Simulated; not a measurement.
**CsSmF4: a trial structure relaxed**

The task: take a trial cell of CsSmF4 to zero force and stress.

Method: DFT PBE, scalar-relativistic, plane waves, PAW; 4f electrons in the core of a trivalent norm-conserving potential.

**1. The system as given**

It takes space group F-43m (No. 216, cubic). The conventional cell has a = 7.976 Å, b = 7.976 Å, c = 7.976 Å, α = 90.00°, β = 90.00°, γ = 90.00°. Cs (site symmetry -43m) has 12 F at 3.31 Å and 4 Sm at 3.45 Å in its first shell of neighbours. Sm (site symmetry -43m) is surrounded by 12 F at 3.31 Å and 4 Cs at 3.45 Å. F (site symmetry 3m) has 6 F at 2.82 Å and 3 Sm at 3.31 Å and 3 Cs at 3.31 Å in its first shell of neighbours.

Coordinates:

```cif
data_structure
_symmetry_space_group_name_H-M 'P 1'
_symmetry_Int_Tables_number 1
_cell_length_a 5.6401
_cell_length_b 5.6401
_cell_length_c 5.6401
_cell_angle_alpha 60.000
_cell_angle_beta 60.000
_cell_angle_gamma 60.000
_cell_volume 126.87
loop_
_atom_site_label
_atom_site_type_symbol
_atom_site_fract_x
_atom_site_fract_y
_atom_site_fract_z
_atom_site_occupancy
Cs1 Cs 0.25000 0.25000 0.25000 1
Sm1 Sm 0.50000 0.50000 0.50000 1
F1 F 0.87487 0.37538 0.87487 1
F2 F 0.37538 0.87487 0.87487 1
F3 F 0.87487 0.87487 0.87487 1
F4 F 0.87487 0.87487 0.37538 1
```

A structure generator made this guess: species swapped into a database cell of SmYCo4 (F-43m, No. 216), with Cs on the Sm sites, Sm on the Y sites and F on the Co sites. Its size is a rough estimate.

**2. The guess as it stands, on a coarse mesh**

Input file input.yaml:

```yaml
crystal:
  lattice:
    - [0.0, 3.98818519, 3.98818519]
    - [3.98818519, 0.0, 3.98818519]
    - [3.98818519, 3.98818519, 0.0]
  atoms:
    - { symbol: Cs, position: [0.25, 0.25, 0.25] }
    - { symbol: Sm, position: [0.5, 0.5, 0.5] }
    - { symbol: F, position: [0.87487299, 0.37538102, 0.87487299] }
    - { symbol: F, position: [0.37538102, 0.87487299, 0.87487299] }
    - { symbol: F, position: [0.87487299, 0.87487299, 0.87487299] }
    - { symbol: F, position: [0.87487299, 0.87487299, 0.37538102] }
basis:
  ecutwfc: 690
kpoints:
  mp_grid: { grid: [4, 4, 4] }
hamiltonian:
  xc: pbe
  pseudopotentials:
    kind: paw
    paw: { Sm: "pseudopotentials/pbe/nc/lanthanide_3plus/Sm.nc.paw" }
scf:
  occupations: { method: gaussian, width: 0.1 }
  lower_state_search: "off"
output:
  forces: true
  stress: true
  eigenvalues: true
```

Run with:

```
$ dft run input.yaml --threads 1 --pin off --max-ram 2560MiB --backend cpu --events-out ev --progress --plain --runs-dir out
```

Output, shortened:

```text
Warning: RAYON_NUM_THREADS=1 ignored (pool sized by the plan → 1); use --threads N
Sm: read from a norm-conserving record beside PAW files; such a site has no one-centre terms, and under a hybrid no exact exchange with its core (scaled_semilocal), whatever hamiltonian.pseudopotentials.frozen_core_exchange says
[...]
Pseudopotentials: kind: paw
Pseudopotential: Cs, paw, valence charge 9, recommended cutoff 420 eV (normal), Cs.paw
Pseudopotential: Sm, nc, valence charge 11, recommended cutoff 680.284656 eV (normal), <dir>
Pseudopotential: F, paw, valence charge 7, recommended cutoff 420 eV (normal), F.paw
Functional definition: PBE
[...]
Crystal: 6 atoms, lattice volume = 126.869 Å³
[...]
SCF converged after 11 iterations
Free energy (F): -9993.563051 eV
[...]
E sigma→0 (E₀):  -9993.563051 eV
Fermi energy:    5.125543 eV
[...]
--- Forces (eV/Å), atoms counted from 1 ---
  atom   1  Cs    -0.00000000     0.00000000     0.00000000
  atom   2  Sm     0.00000000     0.00000000     0.00000000
  atom   3  F      0.11881037    -0.11881037     0.11881037
  atom   4  F     -0.11881037     0.11881037     0.11881037
  atom   5  F     -0.11881037    -0.11881037    -0.11881037
  atom   6  F      0.11881037     0.11881037    -0.11881037
[...]
--- Stress (GPa, compression-positive) ---
      -11.426672      -0.000000      -0.000000
        0.000000     -11.426672       0.000000
       -0.000000       0.000000     -11.426672
  P = ⅓ Tr σ = -11.4267 GPa (-114.267 kbar)
--- Band table (eV; the first three rows and the last of 8) ---
[...]
```

It took 13 s on 1 thread of Intel Xeon at 2.50GHz (Skylake/Cascade Lake), shared host; peak memory 0.42 GiB.

The probe gives pressure -11.4 GPa, largest force 0.21 eV/Å, gap on this mesh 1.14 eV. A guess like this is first relaxed loosely on the coarse mesh.

(Part 1 of 3 ends here.)
